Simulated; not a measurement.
# TiCo2: how settings move the results, part 4 of 4

Aim, for TiCo2: sweep the SCF method.

DFT r2SCAN, scalar-relativistic, plane waves, PAW. The steps go on from the part before.

### 6 SCF method set to davidson

input.yaml reads:

```yaml
crystal:
  lattice:
    - [0.0, 3.352, 3.352]
    - [3.352, 0.0, 3.352]
    - [3.352, 3.352, 0.0]
  atoms:
    - { symbol: Ti, position: [0.5, 0.5, 0.5], spin: -0.73 }
    - { symbol: Ti, position: [0.75, 0.75, 0.75], spin: -0.73 }
    - { symbol: Co, position: [0.125, 0.125, 0.125], spin: 1.71 }
    - { symbol: Co, position: [0.625, 0.125, 0.125], spin: 1.71 }
    - { symbol: Co, position: [0.125, 0.125, 0.625], spin: 1.71 }
    - { symbol: Co, position: [0.125, 0.625, 0.125], spin: 1.71 }
basis:
  ecutwfc: 500
kpoints:
  mp_grid: { grid: [10, 10, 10] }
hamiltonian:
  xc: r2scan
scf:
  occupations: { method: gaussian, width: 0.1 }
  eigensolver: { kind: davidson }
output:
  forces: true
  stress: true
  eigenvalues: true
  populations: true
magnetization:
  spin_polarized: true
```

Launch:

```console
dft run input.yaml --threads 1 --pin off --max-ram 2560MiB --backend cpu --events-out ev --progress --plain --runs-dir out
```

Log:

```text
Warning: RAYON_NUM_THREADS=1 ignored (pool sized by the plan → 1); use --threads N
Engine: dft, x86_64-unknown-linux-gnu
Pseudopotentials: kind: paw
Pseudopotential: Ti, paw, valence charge 12, recommended cutoff 500 eV (meta_gga), Ti.paw
Pseudopotential: Co, paw, valence charge 17, recommended cutoff 500 eV (meta_gga), Co.paw
Functional definition: r2SCAN
  parameter k0 = 0.174
  parameter k1 = 0.065
  parameter a1 = 4.9479
  exchange = r2scan_x(k0 = k0, k1 = k1, a1 = a1)
  correlation = r2scan_c
Crystal: 6 atoms, lattice volume = 75.326 Å³
Basis set: ecut = 500 eV, 1917 PW (Γ), exchange–correlation on 144×144×144 points (64 copies of the dense FFT grid, shifted against one another)
Bands: 61, of which v1, the nominal top of the filled ones, is band 46 counted from 1 (45 counted from 0)
Symmetry: 48 space group operations
Space group: Fd-3m (ITA 227), of the structure as read, at distance tolerance 4.2e-5 Å
Magnetic group: BNS 227.128 (UNI 1630), of the structure as read, at distance tolerance 4.2e-5 Å
k-points: 47 of 1000
Non-local potential: Ti, projectors of the file, l = 0: 3, l = 1: 2, l = 2: 3, l = 3: 1
Non-local potential: Co, projectors of the file, l = 0: 3, l = 1: 2, l = 2: 3, l = 3: 1
PAW form: soft (Blöchl's): semilocal exchange-correlation on the pseudo side does not see the compensation charge
PAW frozen core: Ti, regenerated for the run's functional (the file was generated under x = pbe(κ = 0.804, μ = 0.2195149727645171), c = pbe(β = 0.06672455060314922))
PAW frozen core: Co, regenerated for the run's functional (the file was generated under x = pbe(κ = 0.804, μ = 0.2195149727645171), c = pbe(β = 0.06672455060314922))
PAW one-centre angular grid: Ti, 590 points (default); XC on 160 Gauss nodes
PAW one-centre angular grid: Co, 590 points (default); XC on 160 Gauss nodes
Initial density: superposition of atomic densities (chi_scale 0.1, normalization cell)
Starting moments: Σ|m| = 8.3 μB on 6 of 6 sites
Initial wavefunctions: pseudopotential atomic-orbital guess
Functional: x = r2scan, c = r2scan; τ floored in thin density (d = 2e-4 eV/Å³)
iter 1 solved again at ethr=7.46e-3 eV; its pass at ethr=1.00e-1 eV (dr2=6.86e0 eV) is discarded
SCF iter   1: F=—  HF=-25536.839716 eV  |F-HF|=—  |Δ(HF+E_count)|=         —  Δρ=8.18e-2 (↑4.61e-2 ↓8.18e-2)  dr2=8.99e0  dr2_τ=5.21e-2  dr2_m=2.89e-1  M=4.784 μB ∫|m|=7.943 μB  β_m=1.00  ethr=7.46e-3  ⟨swp⟩=3.7  Hψ=29509  notcnv=0
Mixer restart at iter 1: flushing history
eigensolver tolerance schedule calibrated: the retry pair's looser diagonalisation under-reported the residual by θ = 0.24 (0.21/decade); ethr = c·dr2/N_el runs at the constant in force after the calibration composes with the one it found (an armed cap, an earlier calibration), c = 2.3e-2
preconditioner: auto → Kerker (q_TF=auto, 2.821 Å⁻¹)  [metal: Δε(μ)=0.020 eV  Ē_g=6.144 eV  σ=0.100 eV  W_gap=0.11  n_scr=26 (ndim 8)  ℏωp=28.4 eV  f_vac=0.000  D(μ)=4.59/eV (n_scr^D=58)]
spin=Collinear: Kerker preconditioning applied to the charge; magnetization (m = ρ↑ − ρ↓) channel mixes plain (no charge-response kernel on spin).
SCF iter   2: F=—  HF=-25533.517359 eV  |F-HF|=—  |Δ(HF+E_count)|=    3.32e0  Δρ=2.81e-2 (↑2.81e-2 ↓2.33e-2)  dr2=3.33e0  dr2_τ=4.06e-2  dr2_m=2.33e-2  M=4.568 μB ∫|m|=8.174 μB  β_m=1.00  ethr=2.21e-3  ⟨swp⟩=4.3  Hψ=17921  notcnv=0  defer=7  κ⁻¹=1.0e0(r=1)
SCF iter   3: F=—  HF=-25534.701142 eV  |F-HF|=—  |Δ(HF+E_count)|=    1.18e0  Δρ=1.93e-2 (↑1.93e-2 ↓1.91e-2)  dr2=2.27e0  dr2_τ=3.05e-3  dr2_m=1.55e-3  M=4.456 μB ∫|m|=8.215 μB  β_m=1.00  ethr=8.19e-4  ⟨swp⟩=4.3  Hψ=14135  notcnv=0  defer=6  κ⁻¹=2.8e-2(r=2)
SCF iter   4: F=—  HF=-25536.201899 eV  |F-HF|=—  |Δ(HF+E_count)|=    1.50e0  Δρ=1.12e-2 (↑8.83e-3 ↓1.12e-2)  dr2=6.06e-1  dr2_τ=2.88e-3  dr2_m=3.45e-3  M=4.182 μB ∫|m|=8.206 μB  β_m=1.00  ethr=5.59e-4  ⟨swp⟩=4.6  Hψ=17515  notcnv=0  defer=9  κ⁻¹=8.5e-3(r=3)
SCF iter   5: F=—  HF=-25536.247410 eV  |F-HF|=—  |Δ(HF+E_count)|=   4.55e-2  Δρ=7.78e-3 (↑7.53e-3 ↓7.78e-3)  dr2=1.98e-1  dr2_τ=2.62e-3  dr2_m=5.94e-4  M=4.119 μB ∫|m|=8.149 μB  β_m=1.00  ethr=1.49e-4  ⟨swp⟩=4.0  Hψ=14949  notcnv=0  defer=1  κ⁻¹=3.1e-3(r=4)
SCF iter   6: F=—  HF=-25536.315277 eV  |F-HF|=—  |Δ(HF+E_count)|=         —  Δρ=5.55e-3 (↑2.82e-3 ↓5.55e-3)  dr2=2.18e-2  dr2_τ=4.50e-4  dr2_m=2.21e-3  M=4.151 μB ∫|m|=8.207 μB  β_m=1.00  ethr=4.86e-5  ⟨swp⟩=4.1  Hψ=16807  notcnv=0
Mixer restart at iter 6: flushing history
SCF iter   7: F=—  HF=-25536.328418 eV  |F-HF|=—  |Δ(HF+E_count)|=   1.31e-2  Δρ=5.06e-3 (↑2.37e-3 ↓5.06e-3)  dr2=2.18e-2  dr2_τ=5.08e-4  dr2_m=1.64e-3  M=4.142 μB ∫|m|=8.302 μB  β_m=1.00  ethr=5.36e-6  ⟨swp⟩=3.1  Hψ=12190  notcnv=0  κ⁻¹=1.0e0(r=1)
SCF iter   8: F=—  HF=-25536.334150 eV  |F-HF|=—  |Δ(HF+E_count)|=   5.73e-3  Δρ=4.35e-3 (↑2.23e-3 ↓4.35e-3)  dr2=1.93e-2  dr2_τ=3.88e-4  dr2_m=9.76e-4  M=4.139 μB ∫|m|=8.338 μB  β_m=1.00  ethr=5.36e-6  ⟨swp⟩=2.1  Hψ=10209  notcnv=0  κ⁻¹=9.6e-2(r=2)
SCF iter   9: F=—  HF=-25536.345305 eV  |F-HF|=—  |Δ(HF+E_count)|=   1.12e-2  Δρ=1.61e-3 (↑9.01e-4 ↓1.61e-3)  dr2=2.50e-3  dr2_τ=2.53e-5  dr2_m=1.85e-4  M=4.143 μB ∫|m|=8.383 μB  β_m=1.00  ethr=4.74e-6  ⟨swp⟩=4.0  Hψ=15774  notcnv=0  κ⁻¹=4.0e-3(r=3)
SCF iter  10: F=—  HF=-25536.346677 eV  |F-HF|=—  |Δ(HF+E_count)|=   1.37e-3  Δρ=7.57e-4 (↑5.35e-4 ↓7.57e-4)  dr2=2.90e-4  dr2_τ=1.02e-5  dr2_m=2.11e-5  M=4.143 μB ∫|m|=8.397 μB  β_m=1.00  ethr=6.14e-7  ⟨swp⟩=4.1  Hψ=15708  notcnv=0  κ⁻¹=3.1e-3(r=4)
SCF iter  11: F=—  HF=-25536.347209 eV  |F-HF|=—  |Δ(HF+E_count)|=   5.32e-4  Δρ=6.07e-4 (↑3.78e-4 ↓6.07e-4)  dr2=1.55e-4  dr2_τ=4.72e-6  dr2_m=2.84e-5  M=4.141 μB ∫|m|=8.398 μB  β_m=1.00  ethr=7.13e-8  ⟨swp⟩=4.5  Hψ=15798  notcnv=0  κ⁻¹=1.3e-3(r=5)
SCF iter  12: F=—  HF=-25536.347991 eV  |F-HF|=—  |Δ(HF+E_count)|=   7.82e-4  Δρ=6.30e-4 (↑1.92e-4 ↓6.30e-4)  dr2=2.80e-4  dr2_τ=2.22e-6  dr2_m=5.33e-5  M=4.137 μB ∫|m|=8.380 μB  β_m=1.00  ethr=3.82e-8  ⟨swp⟩=4.7  Hψ=16874  notcnv=0  κ⁻¹=3.4e-4(r=6)
SCF iter  13: F=—  HF=-25536.348008 eV  |F-HF|=—  |Δ(HF+E_count)|=   1.79e-5  Δρ=5.93e-4 (↑1.86e-4 ↓5.93e-4)  dr2=2.46e-4  dr2_τ=2.03e-6  dr2_m=4.69e-5  M=4.137 μB ∫|m|=8.379 μB  β_m=1.00  ethr=3.82e-8  ⟨swp⟩=2.0  Hψ=10166  notcnv=0  κ⁻¹=3.7e-6(r=7)
SCF iter  14: F=—  HF=-25536.348211 eV  |F-HF|=—  |Δ(HF+E_count)|=   2.03e-4  Δρ=1.75e-4 (↑1.75e-4 ↓9.22e-5)  dr2=4.12e-5  dr2_τ=4.72e-7  dr2_m=1.96e-6  M=4.136 μB ∫|m|=8.357 μB  β_m=1.00  ethr=3.82e-8  ⟨swp⟩=5.0  Hψ=16808  notcnv=0  κ⁻¹=6.6e-7(r=8)
SCF iter  15: F=—  HF=-25536.348223 eV  |F-HF|=—  |Δ(HF+E_count)|=   1.13e-5  Δρ=9.07e-5 (↑9.07e-5 ↓7.67e-5)  dr2=1.33e-5  dr2_τ=1.27e-7  dr2_m=3.88e-7  M=4.137 μB ∫|m|=8.351 μB  β_m=1.00  ethr=1.01e-8  ⟨swp⟩=3.5  Hψ=11661  notcnv=0  κ⁻¹=8.0e-7(r=8)
SCF iter  16: F=—  HF=-25536.348229 eV  |F-HF|=—  |Δ(HF+E_count)|=   6.08e-6  Δρ=3.58e-5 (↑2.64e-5 ↓3.58e-5)  dr2=1.04e-6  dr2_τ=1.53e-8  dr2_m=6.18e-8  M=4.138 μB ∫|m|=8.347 μB  β_m=1.00  ethr=3.26e-9  ⟨swp⟩=4.0  Hψ=13150  notcnv=0  κ⁻¹=9.4e-7(r=8)
SCF iter  17: F=—  HF=-25536.348231 eV  |F-HF|=—  |Δ(HF+E_count)|=   2.74e-6  Δρ=4.08e-5 (↑2.17e-5 ↓4.08e-5)  dr2=2.36e-6  dr2_τ=1.28e-8  dr2_m=8.19e-8  M=4.138 μB ∫|m|=8.345 μB  β_m=1.00  ethr=2.56e-10  ⟨swp⟩=4.9  Hψ=17734  notcnv=0  κ⁻¹=8.0e-6(r=8)
SCF iter  18: F=—  HF=-25536.348232 eV  |F-HF|=—  |Δ(HF+E_count)|=   1.06e-6  Δρ=1.24e-5 (↑6.82e-6 ↓1.24e-5)  dr2=1.27e-7  dr2_τ=2.62e-9  dr2_m=3.05e-8  M=4.138 μB ∫|m|=8.344 μB  β_m=1.00  ethr=2.56e-10  ⟨swp⟩=4.3  Hψ=14368  notcnv=0  κ⁻¹=4.0e-5(r=8)
SCF iter  19: F=—  HF=-25536.348233 eV  |F-HF|=—  |Δ(HF+E_count)|=   1.47e-7  Δρ=6.87e-6 (↑6.87e-6 ↓6.04e-6)  dr2=5.83e-8  dr2_τ=4.55e-10  dr2_m=1.04e-9  M=4.137 μB ∫|m|=8.344 μB  β_m=1.00  ethr=3.12e-11  ⟨swp⟩=4.5  Hψ=15874  notcnv=0  κ⁻¹=8.6e-6(r=8)
SCF iter  20: F=—  HF=-25536.348233 eV  |F-HF|=—  |Δ(HF+E_count)|=   4.55e-8  Δρ=2.31e-6 (↑2.31e-6 ↓1.87e-6)  dr2=1.10e-8  dr2_τ=1.99e-10  dr2_m=3.17e-10  M=4.137 μB ∫|m|=8.344 μB  β_m=1.00  ethr=1.43e-11  ⟨swp⟩=4.2  Hψ=15462  notcnv=0  κ⁻¹=5.2e-6(r=8)
SCF iter  21: F=-25536.348233 eV  HF=-25536.348233 eV  |F-HF|=2.56e-8  |Δ(HF+E_count)|=   1.44e-8  Δρ=4.82e-6 (↑2.12e-6 ↓4.82e-6)  dr2=3.80e-8  dr2_τ=3.29e-10  dr2_m=1.50e-9  M=4.138 μB ∫|m|=8.344 μB  ethr=3.30e-12 (applied; sched 2.71e-12)  ⟨swp⟩=4.1  Hψ=16172  notcnv=0
SCF 1 converged in 21 iterations: F = -25536.348233 eV  dr2 = 3.80e-8
  Residual-converged pass: ⟨swp⟩=1.9  Hψ=6023  notcnv=0  max |occ|·‖R‖ = 6.6e-6 eV (tolerance 6.7e-6 eV)  dr2=3.80e-8  dr2_τ=3.29e-10  dr2_m=1.50e-9  dr2_onsite=1.06e-8  max |Δocc| = 4.8e-11
the search or the solves at the SCF's close seem to have found levels that the self-consistency loop had missed (the run counts 1). By its estimate they hold under 1e-12 electrons; where the run keeps them, the occupations were computed again with them
this state was not tested for a lower state beside it, because the mixer in use, unlike msr1, does not test its closes by its own steps (another_mixer; see scf.mixing.algorithm and scf.lower_state_search)
SCF converged after 21 iterations
Magnetization: 4.1375 μB (48.0688 up, 43.9312 down)
Absolute magnetization: 8.3457 μB (∫|ρ↑−ρ↓|, with the PAW one-centre terms)
Spin contamination: 1.2117 ħ² per cell (⟨S²⟩ above its minimum at these occupations)
Per-site moments (μB) at R_I (Å): [(-0.6651368916275441, 1.1464742744061027), (-0.6651368916275445, 1.1464742744061027), (1.5542742022539584, 0.9777165463466391), (1.5542742022539588, 0.9777165463466391), (1.5542742022539588, 0.9777165463466391), (1.5542742022539595, 0.9777165463466391)]
Free energy (F): -25536.348233 eV
Harris-Foulkes:  -25536.348233 eV  (|F-HF|=2.56e-8)
Internal energy: -25536.327732 eV  (E = F + TS)
E sigma→0 (E₀):  -25536.337982 eV
Entropy (-TS):   -0.020501 eV (-3.417 meV/atom)
Fermi energy:    17.249712 eV
--- Per-component energies (eV) ---
  E_band       = -1452.063099
  E_kinetic    = 2367.433721
  E_local      = -14358.448148  (includes V_loc(G=0)·N_el)
  E_nonlocal   = 1827.345566
  E_hartree    = 6102.997870
  E_xc         = -820.306864
  E_vxc        = -1191.423397  (∫ρ·V_xc dr)
  E_paw        = -8202.774394  (= ΣΔE_a)
  E_vpaw       = -2380.728979  (= ΣTr[D̂ρ^β])
  E_aug_tail   = 0.000334  (compensation charges beyond the density's cutoff)
  E_vtau       = 77.745426  (kinetic-family band-sum trace: ∫τ·v_τ [+ j·A + Jᵃ·Aᵃ] dr)
  E_ewald      = -12450.888079
  E_core_change = -1.687739  (= ΣΔE_core)
  E_smearing   = -0.020501  (= −TS)
  E_closure    = 0.000000  (closes the sum)
  Σ components = -25536.348233   (vs F -25536.348233, Δ=0.00e0)
--- Forces (eV/Å), atoms counted from 1 ---
  atom   1  Ti    -0.00000000    -0.00000000     0.00000000
  atom   2  Ti     0.00000000     0.00000000     0.00000000
  atom   3  Co     0.00000000    -0.00000000     0.00000000
  atom   4  Co     0.00000000    -0.00000000     0.00000000
  atom   5  Co     0.00000000    -0.00000000    -0.00000000
  atom   6  Co     0.00000000    -0.00000000     0.00000000
  max |Σ_I F_I| component: 1.16e-18 eV/Å
--- Stress (GPa, compression-positive) ---
       -1.323268      -0.000000      -0.000000
        0.000000      -1.323268      -0.000000
        0.000000      -0.000000      -1.323268
  P = ⅓ Tr σ = -1.3233 GPa (-13.233 kbar)
--- Band table (eV; the first three rows and the last of 94) ---
  k-point 0 ↑: bands = ["-83.0244", "-82.9606", "-82.9606", "-82.9606", "-45.0330", "-44.8951", "-44.8951", "-44.8951", "-44.8533", "-44.8533", "-44.7033", "-44.7033", "-44.7033", "-44.5932", "-44.5932", "-44.5932", "-42.0171", "-41.9357", "-17.2485", "-17.2485", "-17.2485", "-17.0673", "-17.0673", "-17.0673", "8.5293", "11.4423", "12.0533", "12.0533", "12.0533", "12.8619", "12.8619", "12.8619", "13.1378", "13.1378", "14.7821", "14.7821", "14.8040", "14.8040", "14.8040", "15.1535", "15.1535", "15.1535", "15.9358", "15.9358", "16.4445", "16.4445", "16.4445", "16.5344", "16.5344", "16.5344", "18.1396", "18.1396", "18.1396", "18.2532", "19.9088", "19.9088", "22.9872", "22.9872", "22.9872", "25.0213", "25.0213"]
  k-point 1 ↑: bands = ["-83.0232", "-82.9617", "-82.9606", "-82.9606", "-45.0261", "-44.8931", "-44.8921", "-44.8921", "-44.8517", "-44.8517", "-44.7066", "-44.7066", "-44.7033", "-44.6024", "-44.5945", "-44.5945", "-42.0155", "-41.9371", "-17.2505", "-17.2505", "-17.2480", "-17.0684", "-17.0653", "-17.0653", "8.6445", "11.4913", "12.0626", "12.0875", "12.0875", "12.8319", "12.8901", "12.8901", "13.1610", "13.1610", "14.6894", "14.6894", "14.7848", "14.7848", "14.8001", "15.0386", "15.0897", "15.0897", "15.8727", "15.8727", "16.3279", "16.3279", "16.4039", "16.4444", "16.8724", "16.8724", "17.4618", "18.1063", "18.1063", "18.8930", "19.8907", "19.8907", "22.3693", "22.8837", "22.8837", "25.0904", "25.0904"]
  k-point 2 ↑: bands = ["-83.0199", "-82.9650", "-82.9606", "-82.9606", "-45.0079", "-44.8859", "-44.8850", "-44.8850", "-44.8456", "-44.8456", "-44.7167", "-44.7167", "-44.7033", "-44.6289", "-44.5976", "-44.5976", "-42.0108", "-41.9413", "-17.2556", "-17.2556", "-17.2474", "-17.0707", "-17.0601", "-17.0601", "8.9805", "11.6146", "12.0967", "12.1838", "12.1838", "12.7502", "12.9636", "12.9636", "13.2406", "13.2406", "14.4357", "14.4357", "14.7253", "14.7444", "14.7444", "14.7897", "14.9516", "14.9516", "15.6002", "15.6002", "15.8071", "16.4442", "16.6293", "16.6293", "17.0758", "17.2082", "17.2082", "18.0218", "18.0218", "19.4681", "19.8552", "19.8552", "21.3766", "22.5474", "22.5474", "24.8223", "24.8223"]
  k-point 46 ↓: bands = ["-80.5233", "-80.5233", "-80.4882", "-80.4882", "-42.7388", "-42.7388", "-42.4878", "-42.4878", "-42.3938", "-42.3938", "-42.3426", "-42.3426", "-42.3382", "-42.3382", "-42.2754", "-42.2754", "-42.2048", "-42.2048", "-18.0609", "-18.0609", "-17.9231", "-17.9231", "-17.7846", "-17.7846", "11.5441", "11.5441", "12.7269", "12.7269", "14.0587", "14.0587", "14.2558", "14.2558", "14.8180", "14.8180", "15.0833", "15.0833", "15.2470", "15.2470", "15.6265", "15.6265", "15.8244", "15.8244", "16.7030", "16.7030", "17.7809", "17.7809", "17.8457", "17.8457", "18.1075", "18.1075", "18.5079", "18.5079", "19.2373", "19.2373", "19.3097", "19.3097", "19.5461", "19.5461", "22.9902", "22.9902", "26.2649"]
--- Löwdin populations: 6 sites ---
  site symbol       q [e]    m [muB]
     0     Ti     11.8268    -0.8273
     1     Ti     11.8268    -0.8273
     2     Co     16.7684     1.5362
     3     Co     16.7684     1.5362
     4     Co     16.7684     1.5362
     5     Co     16.7684     1.5362
  spilling = 0.013833 (of n_electrons = 92.000000)
```

Wall time 2.6 min (1 thread of Intel Xeon at 2.70GHz, shared host); peak memory 0.9 GiB.

This run gives -4256.0563 eV/atom at zero smearing, pressure -1.32 GPa and no gap on the mesh. Site moments in spheres: Ti -0.67 (×2), Co +1.55 (×4) μB; cell moment 4.14 μB. The log warns that the state wasn't tested for a lower one.

### 7 The sweep of the SCF method side by side

Broyden and MSR1 are mixers and start from plain atomic densities here; direct minimisation and the Davidson eigensolver start from the program's default start, so the two pairs are not like for like.

| SCF method | converged | SCF cycles | energy above the lowest (meV/atom) | CPU time |
| --- | --- | --- | --- | --- |
| broyden | yes | 28 | 0.00 | 1.9 min |
| msr1 | yes | 29 | 0.00 | 2 min |
| direct-min | yes | 14 | 0.00 | 5.3 min |
| davidson | yes | 21 | 0.00 | 2.6 min |

CPU times come from a shared host, so they are rough.

Residual dr2 (eV) at cycles 1, 3, 5 and 9:

```
SCF method        1        3        5        9
   broyden  4.0e+01  4.2e+00  5.4e+00  2.3e-01
      msr1  4.0e+01  4.3e+00  9.2e+00  3.3e-03
direct-min  9.0e+00  2.3e+00  2.0e-01  4.3e-05
  davidson  9.0e+00  2.3e+00  2.0e-01  2.5e-03
```

### 8 What came out

The summary covers parts 1 to 4.

```
                 quantity               value
fewest cycles, SCF method  14 with direct-min
```

What this shows: Cycles by SCF method: 14 for direct-min, up to 29 for msr1. Cycles differ in cost: the least time, 1.9 min, goes to broyden, and the two pairs had different starts. The converged energies agree, as they must where the state is the same. The magnetic state reached may not be the lowest one.
